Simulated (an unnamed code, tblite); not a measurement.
# The cluster Si₂N₄: a ladder of methods and basis sets

Aim: run the singlet of the cluster Si₂N₄ at one geometry on many levels, and compare frontier levels, spin and run time.

The runs use the unnamed code, Gaussian basis; as each input shows.

The runs, in order: GFN1-xTB, GFN2-xTB, PBE-D4/def2-TZVP, r2SCAN-D4/def2-TZVP, B97M-V/def2-TZVP, LDA/def2-TZVP, BHLYP-D4/def2-TZVP, ωB97M-V/def2-TZVP, B2PLYP/def2-TZVP, HSE06-D4/def2-TZVP, B3LYP-D4/def2-TZVP, PBE-D4/def2-SVP, PBE0-D4/def2-SVP, HF/STO-3G, PBE0-D4/def2-TZVPD, PBE-D4/def2-TZVPD, r2SCAN-D4/def2-TZVPD, CCSD(T)/def2-TZVPP, MP2/def2-TZVP, RPA/def2-TZVP.

2 further runs of the same task are left out: 2 set aside as unsound or not needed.

## Step 1: The geometry

The singlet was relaxed beforehand with r2SCAN-D4/def2-SVP. At that level it is the lowest of the isomers that a small search found.

6 atoms, charge 0, spin multiplicity 1.

Bond lengths: Si1–N3 1.656 Å, Si1–N4 2.073 Å, Si2–N3 1.656 Å, Si2–N6 2.073 Å, N4–N5 1.185 Å, N5–N6 1.185 Å. Angles: N3–Si1–N4 92.6°, N3–Si2–N6 92.6°, Si1–N3–Si2 150.9°, Si1–N4–N5 110.0°, N4–N5–N6 163.9°, Si2–N6–N5 110.0°.

PBE0-D4/def2-TZVP was run before; its log isn't repeated, and its numbers join the tables.

## Step 2: GFN1-xTB

Tight binding, by tblite at 300 K electronic temperature and without a spin-polarisation term:

```python
tblite.interface.Calculator('GFN1-xTB', numbers, positions, charge=0, uhf=0).singlepoint()
```

Energy -445.7768 eV, HOMO -9.36 eV, LUMO -6.89 eV.

## Step 3: GFN2-xTB

Tight binding, by tblite at 300 K electronic temperature and without a spin-polarisation term:

```python
tblite.interface.Calculator('GFN2-xTB', numbers, positions, charge=0, uhf=0).singlepoint()
```

Energy -410.2853 eV, HOMO -8.91 eV, LUMO -6.82 eV.

## Step 4: PBE-D4/def2-TZVP

start.molden holds the orbitals of an earlier run on this state, given as this run's starting guess.

in.yaml reads:

```yaml
crystal:
  periodic: [false, false, false]
  atoms:
    - {symbol: Si, position_ang: [-1.844341, 0.270728, -0.201980]}
    - {symbol: Si, position_ang: [0.630308, -1.764400, -0.073950]}
    - {symbol: N, position_ang: [-0.866634, -1.066216, -0.196949]}
    - {symbol: N, position_ang: [-0.246096, 1.555330, 0.102892]}
    - {symbol: N, position_ang: [0.762473, 0.938083, 0.173292]}
    - {symbol: N, position_ang: [1.564291, 0.066475, 0.196704]}
basis:
  gaussian: {orbitals: def2-TZVP, initial_orbitals: start.molden}
hamiltonian: {xc: pbe, dispersion: d4}
scf: {omitted_lower_state_checks: [starts]}
output: {orbitals: {seedname: orbitals}}
```

Command:

```bash
$ dft run in.yaml --threads 4 --pin off --events-out ev --progress --plain --max-ram 3916MiB
```

The log of the run:

```text
Functional definition: PBE
  name "PBE"
  cite "Perdew, Burke & Ernzerhof, Phys. Rev. Lett. 77, 3865 (1996) doi:10.1103/PhysRevLett.77.3865"
  parent pbe
  parameter kappa = 0.804
  parameter beta = 0.06672455060314922
  exchange = pbe_x(kappa = kappa, mu = beta*pi^2/3)
  correlation = pbe_c(beta = beta)
these checks for a lower state are left out or cut short: starts
1124 factors; their error is unknown
mean field evaluation 1: about -21702.1253 eV, gradient 1.2e1 eV
mean field evaluation 2: about -21702.2674 eV, gradient 1.8e-1 eV
mean field evaluation 4: about -21702.2553 eV, gradient 7.5e-4 eV
mean field -21702.25532758 eV, -797.5431729717 hartree, gradient 2.0e-5 eV, S^2 0.000000; 0 other end points of the search recorded, 0 dependent functions left out
reference -21702.25536118 eV, -797.5431742063 hartree; 28, 28 occupied and 170, 170 virtual orbitals, 1124 factors
Total energy: -21702.52773280 eV, -797.5531836787 hartree
Checks for a lower state left out: starts
```

Wall time 1.8 s (4 threads of Arm Neoverse V1, shared host).

From the report: HOMO -6.25 eV, LUMO -3.32 eV.

## Step 5: r2SCAN-D4/def2-TZVP

in.yaml, as its differences from that of step 4:

```diff
@@ -11,4 +11,4 @@
   gaussian: {orbitals: def2-TZVP, initial_orbitals: start.molden}
-hamiltonian: {xc: pbe, dispersion: d4}
+hamiltonian: {xc: r2scan, dispersion: d4}
 scf: {omitted_lower_state_checks: [starts]}
-output: {orbitals: {seedname: orbitals}}
+output: {forces: true, orbitals: {seedname: orbitals}}
```

Same command.

The log of the run, cut to the lines that bear on the results:

```text
Functional definition: r2SCAN
  name "r2SCAN"
  cite "Furness, Kaplan, Ning, Perdew & Sun, J. Phys. Chem. Lett. 11, 8208 (2020) doi:10.1021/acs.jpclett.0c02405"
  cite "Furness, Kaplan, Ning, Perdew & Sun, J. Phys. Chem. Lett. 11, 9248 (2020) doi:10.1021/acs.jpclett.0c03077"
  parent r2scan
[...]
1124 factors; their error is unknown
[...]
mean field -21711.72737831 eV, -797.8912644154 hartree, gradient 1.4e-5 eV, S^2 0.000000; 0 other end points of the search recorded, 0 dependent functions left out
[...]
reference -21711.72738822 eV, -797.8912647796 hartree; 28, 28 occupied and 170, 170 virtual orbitals, 1124 factors
Total energy: -21711.78689486 eV, -797.8934516084 hartree
Atom 0 at    -1.844341     0.270728    -0.201980 Å, force     0.566903    -0.370123     0.037480 eV/Å
Atom 1 at     0.630308    -1.764400    -0.073950 Å, force    -0.473949     0.485936    -0.016187 eV/Å
Atom 2 at    -0.866634    -1.066216    -0.196949 Å, force     0.041477     0.049926     0.009297 eV/Å
Atom 3 at    -0.246096     1.555330     0.102892 Å, force     0.392868    -0.189544     0.031885 eV/Å
Atom 4 at     0.762473     0.938083     0.173292 Å, force    -0.264498    -0.326008    -0.060154 eV/Å
Atom 5 at     1.564291     0.066475     0.196704 Å, force    -0.262801     0.349813    -0.002321 eV/Å
Dipole moment:    -0.041686    -0.051362    -0.009484 e Å
Checks for a lower state left out: starts
```

It took 4.3 s on 4 threads of Arm Neoverse V1, shared host.

HOMO -6.46 eV, LUMO -3.27 eV.

## Step 6: B97M-V/def2-TZVP

in.yaml, as its differences from that of step 5:

```diff
@@ -11,4 +11,4 @@
   gaussian: {orbitals: def2-TZVP, initial_orbitals: start.molden}
-hamiltonian: {xc: r2scan, dispersion: d4}
+hamiltonian: {xc: {name: B97M-V}}
 scf: {omitted_lower_state_checks: [starts]}
-output: {forces: true, orbitals: {seedname: orbitals}}
+output: {orbitals: {seedname: orbitals}}
```

Launched as before.

The log of the run, cut to the lines that bear on the results:

```text
Functional definition: B97M-V
  name "B97M-V"
  cite "Mardirossian & Head-Gordon, J. Chem. Phys. 142, 074111 (2015) doi:10.1063/1.4907719"
  cite "Becke, J. Chem. Phys. 107, 8554 (1997) doi:10.1063/1.475007"
  cite "Vydrov & Van Voorhis, J. Chem. Phys. 133, 244103 (2010) doi:10.1063/1.3521275"
  # Of w^i u^j: cxij and so on, Table III.
[...]
  gx(w, u) = cx00 + cx01*u + cx02*u^2 + (cx10 + cx11*u)*w
  gss(w, u) = css00 + css02*u^2 + css10*w + (css32*w^3 + css42*w^4)*u^2
  gos(w, u) = cos00 + cos01*u + cos03*u^3 + cos10*w + cos32*w^3*u^2
[...]
      + integral(e_c_pw_mod_opposite_spin*gos(b97_w_opposite, b97_u_opposite)) + vv10(b, c)
[...]
1124 factors; their error is unknown
[...]
mean field -21711.20899329 eV, -797.8722141173 hartree, gradient 1.1e-5 eV, S^2 0.000000; 0 other end points of the search recorded, 0 dependent functions left out
reference -21711.20904292 eV, -797.8722159413 hartree; 28, 28 occupied and 170, 170 virtual orbitals, 1124 factors
Total energy: -21711.20904292 eV, -797.8722159413 hartree
Checks for a lower state left out: starts
```

Run time: 6.5 s. Hardware: 4 threads of Arm Neoverse V1, shared host.

HOMO -6.51 eV, LUMO -3.12 eV.

## Step 7: LDA/def2-TZVP

in.yaml, as its differences from that of step 6:

```diff
@@ -11,3 +11,3 @@
   gaussian: {orbitals: def2-TZVP, initial_orbitals: start.molden}
-hamiltonian: {xc: {name: B97M-V}}
+hamiltonian: {xc: lda}
 scf: {omitted_lower_state_checks: [starts]}
```

Same command.

The log of the run:

```text
Functional definition: SPW92
  name "SPW92"
  cite "Dirac, Proc. Camb. Phil. Soc. 26, 376 (1930) doi:10.1017/S0305004100016108"
  cite "Slater, Phys. Rev. 81, 385 (1951) doi:10.1103/PhysRev.81.385"
  cite "Perdew & Wang, Phys. Rev. B 45, 13244 (1992) doi:10.1103/PhysRevB.45.13244"
  exchange = slater_x
  correlation = pw_c
these checks for a lower state are left out or cut short: starts
1124 factors; their error is unknown
mean field evaluation 1: about -21606.7169 eV, gradient 4.4e1 eV
mean field evaluation 2: about -21607.2189 eV, gradient 7.5e-1 eV
mean field evaluation 4: about -21607.2123 eV, gradient 3.0e-1 eV
mean field evaluation 8: about -21607.2124 eV, gradient 1.3e-5 eV
mean field -21607.21241230 eV, -794.0504102575 hartree, gradient 1.3e-5 eV, S^2 0.000000; 0 other end points of the search recorded, 0 dependent functions left out
reference -21607.21244359 eV, -794.0504114075 hartree; 28, 28 occupied and 170, 170 virtual orbitals, 1124 factors
Total energy: -21607.21244359 eV, -794.0504114075 hartree
Checks for a lower state left out: starts
```

It took 1.1 s on 4 threads of Arm Neoverse V1, shared host.

From the report: HOMO -6.39 eV, LUMO -3.50 eV.

## Step 8: BHLYP-D4/def2-TZVP

in.yaml, as its differences from that of step 7:

```diff
@@ -11,3 +11,3 @@
   gaussian: {orbitals: def2-TZVP, initial_orbitals: start.molden}
-hamiltonian: {xc: lda}
+hamiltonian: {xc: {name: BHLYP}, dispersion: d4}
 scf: {omitted_lower_state_checks: [starts]}
```

The command is unchanged.

The log of the run:

```text
Functional definition: BHLYP
  name "BHLYP"
  cite "Becke, J. Chem. Phys. 98, 1372 (1993) doi:10.1063/1.464304"
  cite "Becke, Phys. Rev. A 38, 3098 (1988) doi:10.1103/PhysRevA.38.3098"
  cite "Lee, Yang & Parr, Phys. Rev. B 37, 785 (1988) doi:10.1103/PhysRevB.37.785"
  parameter a = 0.5
  exchange = (1 - a)*b88_x + a*exact_x
  correlation = lyp_c
these checks for a lower state are left out or cut short: starts
1232 factors; their error is unknown
mean field evaluation 1: about -21711.8467 eV, gradient 9.6e0 eV
mean field evaluation 2: about -21711.9518 eV, gradient 1.7e-1 eV
mean field evaluation 4: about -21712.1587 eV, gradient 1.1e-3 eV
mean field -21712.15868351 eV, -797.9071145891 hartree, gradient 2.1e-5 eV, S^2 0.000000; 0 other end points of the search recorded, 0 dependent functions left out
reference -21712.15883456 eV, -797.9071201402 hartree; 28, 28 occupied and 170, 170 virtual orbitals, 1232 factors
Total energy: -21712.52217086 eV, -797.9204725028 hartree
Checks for a lower state left out: starts
```

Wall time 2.6 s (4 threads of Arm Neoverse V1, shared host).

Report: HOMO -8.21 eV, LUMO -1.59 eV.

## Step 9: ωB97M-V/def2-TZVP

in.yaml, as its differences from that of step 8:

```diff
@@ -11,3 +11,3 @@
   gaussian: {orbitals: def2-TZVP, initial_orbitals: start.molden}
-hamiltonian: {xc: {name: BHLYP}, dispersion: d4}
+hamiltonian: {xc: {name: wB97M-V}}
 scf: {omitted_lower_state_checks: [starts]}
```

The command is unchanged.

The log of the run, cut to the lines that bear on the results:

```text
Functional definition: wB97M-V
  name "wB97M-V"
  cite "Mardirossian & Head-Gordon, J. Chem. Phys. 144, 214110 (2016) doi:10.1063/1.4952647"
  cite "Becke, J. Chem. Phys. 107, 8554 (1997) doi:10.1063/1.475007"
  cite "Vydrov & Van Voorhis, J. Chem. Phys. 133, 244103 (2010) doi:10.1063/1.3521275"
  # Of w^i u^j: cxij and so on, Table III.
[...]
  gx(w, u) = 1 - cx + cx01*u + cx10*w
  gss(w, u) = css00 + css04*u^4 + css10*w + css20*w^2 + css43*w^4*u^3
  gos(w, u) = cos00 + cos10*w + (cos20 + cos21*u)*w^2 + (cos60 + cos61*u)*w^6
[...]
      + integral(e_c_pw_mod_opposite_spin*gos(b97_w_opposite, b97_u_opposite)) + vv10(b, c)
[...]
1124 factors; their error is unknown
224 factors; integrals over basis functions are off by at most 1.5e-5 eV
[...]
mean field -21713.92266405 eV, -797.9719396783 hartree, gradient 1.4e-5 eV, S^2 0.000000; 0 other end points of the search recorded, 0 dependent functions left out
reference -21713.92270439 eV, -797.9719411607 hartree; 28, 28 occupied and 170, 170 virtual orbitals, 1124 factors
Total energy: -21713.92270439 eV, -797.9719411607 hartree
Checks for a lower state left out: starts
```

It took 8 s on 4 threads of Arm Neoverse V1, shared host; peak memory 0.58 GiB.

From the report: HOMO -9.27 eV, LUMO -0.55 eV.

## Step 10: B2PLYP/def2-TZVP

in.yaml, as its differences from that of step 9:

```diff
@@ -11,4 +11,3 @@
   gaussian: {orbitals: def2-TZVP, initial_orbitals: start.molden}
-hamiltonian: {xc: {name: wB97M-V}}
+hamiltonian: {xc: {name: B2PLYP}}
 scf: {omitted_lower_state_checks: [starts]}
-output: {orbitals: {seedname: orbitals}}
```

The command is unchanged.

The log of the run, cut to the lines that bear on the results:

```text
Functional definition: B2PLYP
  name "B2PLYP"
  cite "Grimme, J. Chem. Phys. 124, 034108 (2006) doi:10.1063/1.2148954"
  cite "Becke, Phys. Rev. A 38, 3098 (1988) doi:10.1103/PhysRevA.38.3098"
  cite "Lee, Yang & Parr, Phys. Rev. B 37, 785 (1988) doi:10.1103/PhysRevB.37.785"
[...]
1242 factors; integrals over basis functions are off by at most 9.1e-4 eV
[...]
mean field -21696.30017681 eV, -797.3243252175 hartree, gradient 4.7e-6 eV, S^2 0.000000; 0 other end points of the search recorded, 0 dependent functions left out
14 core orbitals not correlated: weight in the atoms' cores, before any rotation towards them, 1.000 or more for the frozen orbitals, at most 0.000 for the correlated occupied ones
reference -21696.30031815 eV, -797.3243304116 hartree; 14, 14 occupied and 170, 170 virtual orbitals, 1242 factors
second order -35.12198448 eV of doubles, -0.00000000 eV of singles
Total energy: -21705.78325396 eV, -797.6728218749 hartree
Checks for a lower state left out: starts
```

It took 4.9 s on 4 threads of Arm Neoverse V1, shared host.

## Step 11: HSE06-D4/def2-TZVP

in.yaml, as its differences from that of step 10:

```diff
@@ -11,3 +11,4 @@
   gaussian: {orbitals: def2-TZVP, initial_orbitals: start.molden}
-hamiltonian: {xc: {name: B2PLYP}}
+hamiltonian: {xc: hse06, dispersion: d4}
 scf: {omitted_lower_state_checks: [starts]}
+output: {orbitals: {seedname: orbitals}}
```

Launched as before.

The log of the run, cut to the lines that bear on the results:

```text
Functional definition: HSE06
  name "HSE06"
  cite "Heyd, Scuseria & Ernzerhof, J. Chem. Phys. 118, 8207 (2003) doi:10.1063/1.1564060"
  cite "Krukau, Vydrov, Izmaylov & Scuseria, J. Chem. Phys. 125, 224106 (2006) doi:10.1063/1.2404663"
  cite "Heyd & Scuseria, J. Chem. Phys. 120, 7274 (2004) doi:10.1063/1.1668634"
  cite "Ernzerhof & Perdew, J. Chem. Phys. 109, 3313 (1998) doi:10.1063/1.476928"
  cite "Perdew, Burke & Ernzerhof, Phys. Rev. Lett. 77, 3865 (1996) doi:10.1103/PhysRevLett.77.3865"
  parent pbe
[...]
  # The whole range is PBE's own exchange, as in plane waves. The composition of these papers is wPBEh.
[...]
1156 factors; their error is unknown
79 factors; integrals over basis functions are off by at most 3.7e-7 eV
[...]
mean field -21702.14408722 eV, -797.5390849638 hartree, gradient 1.1e-5 eV, S^2 0.000000; 0 other end points of the search recorded, 0 dependent functions left out
reference -21702.14412099 eV, -797.5390862046 hartree; 28, 28 occupied and 170, 170 virtual orbitals, 1156 factors
Total energy: -21702.35853890 eV, -797.5469659175 hartree
Checks for a lower state left out: starts
```

Run time: 2.8 s. Hardware: 4 threads of Arm Neoverse V1, shared host.

From the report: HOMO -6.91 eV, LUMO -2.91 eV.

## Step 12: B3LYP-D4/def2-TZVP

in.yaml, as its differences from that of step 11:

```diff
@@ -11,3 +11,3 @@
   gaussian: {orbitals: def2-TZVP, initial_orbitals: start.molden}
-hamiltonian: {xc: hse06, dispersion: d4}
+hamiltonian: {xc: {name: B3LYP}, dispersion: d4}
 scf: {omitted_lower_state_checks: [starts]}
```

Same command.

The log of the run, cut to the lines that bear on the results:

```text
Functional definition: B3LYP
  name "B3LYP"
  cite "Stephens, Devlin, Chabalowski & Frisch, J. Phys. Chem. 98, 11623 (1994) doi:10.1021/j100096a001"
  cite "Becke, Phys. Rev. A 38, 3098 (1988) doi:10.1103/PhysRevA.38.3098"
  cite "Lee, Yang & Parr, Phys. Rev. B 37, 785 (1988) doi:10.1103/PhysRevB.37.785"
  cite "Vosko, Wilk & Nusair, Can. J. Phys. 58, 1200 (1980) doi:10.1139/p80-159"
[...]
1142 factors; their error is unknown
[...]
mean field -21717.09308468 eV, -798.0884504877 hartree, gradient 2.0e-5 eV, S^2 0.000000; 0 other end points of the search recorded, 0 dependent functions left out
reference -21717.09330663 eV, -798.0884586442 hartree; 28, 28 occupied and 170, 170 virtual orbitals, 1142 factors
Total energy: -21717.54304717 eV, -798.1049863043 hartree
Checks for a lower state left out: starts
```

Wall time 2.5 s (4 threads of Arm Neoverse V1, shared host).

HOMO -7.10 eV, LUMO -2.68 eV.

## Step 13: PBE-D4/def2-SVP

in.yaml, as its differences from that of step 12:

```diff
@@ -10,4 +10,4 @@
 basis:
-  gaussian: {orbitals: def2-TZVP, initial_orbitals: start.molden}
-hamiltonian: {xc: {name: B3LYP}, dispersion: d4}
+  gaussian: {orbitals: def2-SVP, initial_orbitals: start.molden}
+hamiltonian: {xc: pbe, dispersion: d4}
 scf: {omitted_lower_state_checks: [starts]}
```

The command is unchanged.

The log of the run:

```text
Functional definition: PBE
  name "PBE"
  cite "Perdew, Burke & Ernzerhof, Phys. Rev. Lett. 77, 3865 (1996) doi:10.1103/PhysRevLett.77.3865"
  parent pbe
  parameter kappa = 0.804
  parameter beta = 0.06672455060314922
  exchange = pbe_x(kappa = kappa, mu = beta*pi^2/3)
  correlation = pbe_c(beta = beta)
these checks for a lower state are left out or cut short: starts
1080 factors; their error is unknown
mean field evaluation 1: about -21689.6200 eV, gradient 9.6e0 eV
mean field evaluation 2: about -21689.8973 eV, gradient 2.2e-1 eV
mean field evaluation 4: about -21689.8075 eV, gradient 5.9e-4 eV
mean field -21689.80751916 eV, -797.0857244496 hartree, gradient 6.1e-6 eV, S^2 0.000000; 0 other end points of the search recorded, 0 dependent functions left out
reference -21689.80754851 eV, -797.0857255281 hartree; 28, 28 occupied and 64, 64 virtual orbitals, 1080 factors
Total energy: -21690.07992013 eV, -797.0957350006 hartree
Checks for a lower state left out: starts
```

Wall time 0.8 s (4 threads of Arm Neoverse V1, shared host).

Report: HOMO -6.20 eV, LUMO -3.29 eV.

## Step 14: PBE0-D4/def2-SVP

in.yaml, as its differences from that of step 13:

```diff
@@ -11,3 +11,3 @@
   gaussian: {orbitals: def2-SVP, initial_orbitals: start.molden}
-hamiltonian: {xc: pbe, dispersion: d4}
+hamiltonian: {xc: pbe0, dispersion: d4}
 scf: {omitted_lower_state_checks: [starts]}
```

Launched as before.

The log of the run:

```text
Functional definition: PBE0
  name "PBE0"
  cite "Adamo & Barone, J. Chem. Phys. 110, 6158 (1999) doi:10.1063/1.478522"
  cite "Perdew, Burke & Ernzerhof, Phys. Rev. Lett. 77, 3865 (1996) doi:10.1103/PhysRevLett.77.3865"
  parent pbe
  parameter a = 0.25
  parameter kappa = 0.804
  parameter beta = 0.06672455060314922
  exchange = (1 - a)*pbe_x(kappa = kappa, mu = beta*pi^2/3) + a*exact_x
  correlation = pbe_c(beta = beta)
these checks for a lower state are left out or cut short: starts
897 factors; integrals over basis functions are off by at most 1.2e-3 eV
mean field evaluation 1: about -21690.0183 eV, gradient 7.2e0 eV
mean field evaluation 2: about -21690.1452 eV, gradient 9.5e-2 eV
mean field evaluation 4: about -21690.2906 eV, gradient 7.6e-4 eV
mean field -21690.29055382 eV, -797.1034756459 hartree, gradient 2.3e-5 eV, S^2 0.000000; 0 other end points of the search recorded, 0 dependent functions left out
reference -21690.29057597 eV, -797.1034764598 hartree; 28, 28 occupied and 64, 64 virtual orbitals, 897 factors
Total energy: -21690.51948316 eV, -797.1118886441 hartree
Checks for a lower state left out: starts
```

Wall time 1.1 s (4 threads of Arm Neoverse V1, shared host).

HOMO -7.27 eV, LUMO -2.54 eV.

## Step 15: HF/STO-3G

in.yaml, as its differences from that of step 14:

```diff
@@ -10,4 +10,4 @@
 basis:
-  gaussian: {orbitals: def2-SVP, initial_orbitals: start.molden}
-hamiltonian: {xc: pbe0, dispersion: d4}
+  gaussian: {orbitals: STO-3G}
+hamiltonian: {xc: hf}
 scf: {omitted_lower_state_checks: [starts]}
```

The command is unchanged.

The log of the run:

```text
Functional definition: HF
  name "HF"
  cite "Fock, Z. Phys. 61, 126 (1930) doi:10.1007/BF01340294"
  parent pbe
  exchange = exact_x
  correlation = 0
these checks for a lower state are left out or cut short: starts
480 factors; integrals over basis functions are off by at most 3.5e-5 eV
mean field evaluation 1: about -21384.3078 eV, gradient 4.0e1 eV
mean field evaluation 2: about -21384.4722 eV, gradient 4.0e1 eV
mean field evaluation 4: about -21389.0309 eV, gradient 4.9e0 eV
mean field evaluation 8: about -21389.1053 eV, gradient 2.1e-2 eV
mean field -21389.10216790 eV, -786.0350066160 hartree, gradient 7.0e-5 eV, S^2 0.000000; 0 other end points of the search recorded, 0 dependent functions left out
reference -21389.10216790 eV, -786.0350066160 hartree; 28, 28 occupied and 10, 10 virtual orbitals, 480 factors
Total energy: -21389.10216790 eV, -786.0350066160 hartree
Checks for a lower state left out: starts
```

It took 0.15 s on 4 threads of Arm Neoverse V1, shared host.

Report: HOMO -6.16 eV, LUMO 5.33 eV.

## Step 16: PBE0-D4/def2-TZVPD

in.yaml, as its differences from that of step 15:

```diff
@@ -10,4 +10,4 @@
 basis:
-  gaussian: {orbitals: STO-3G}
-hamiltonian: {xc: hf}
+  gaussian: {orbitals: def2-TZVPD, initial_orbitals: start.molden}
+hamiltonian: {xc: pbe0, dispersion: d4}
 scf: {omitted_lower_state_checks: [starts]}
```

Launched as before.

The log of the run:

```text
Functional definition: PBE0
  name "PBE0"
  cite "Adamo & Barone, J. Chem. Phys. 110, 6158 (1999) doi:10.1063/1.478522"
  cite "Perdew, Burke & Ernzerhof, Phys. Rev. Lett. 77, 3865 (1996) doi:10.1103/PhysRevLett.77.3865"
  parent pbe
  parameter a = 0.25
  parameter kappa = 0.804
  parameter beta = 0.06672455060314922
  exchange = (1 - a)*pbe_x(kappa = kappa, mu = beta*pi^2/3) + a*exact_x
  correlation = pbe_c(beta = beta)
these checks for a lower state are left out or cut short: starts
1308 factors; their error is unknown
mean field evaluation 1: about -21702.6947 eV, gradient 6.7e0 eV
mean field evaluation 2: about -21702.7312 eV, gradient 6.1e-2 eV
mean field evaluation 4: about -21702.7719 eV, gradient 1.3e-4 eV
mean field -21702.77194626 eV, -797.5621583580 hartree, gradient 1.0e-5 eV, S^2 0.000000; 0 other end points of the search recorded, 0 dependent functions left out
reference -21702.77197933 eV, -797.5621595732 hartree; 28, 28 occupied and 206, 206 virtual orbitals, 1308 factors
Total energy: -21703.00088653 eV, -797.5705717574 hartree
Checks for a lower state left out: starts
```

Wall time 3.8 s (4 threads of Arm Neoverse V1, shared host); peak memory 0.62 GiB.

HOMO -7.32 eV, LUMO -2.56 eV.

(Part 1 of 2 ends here.)
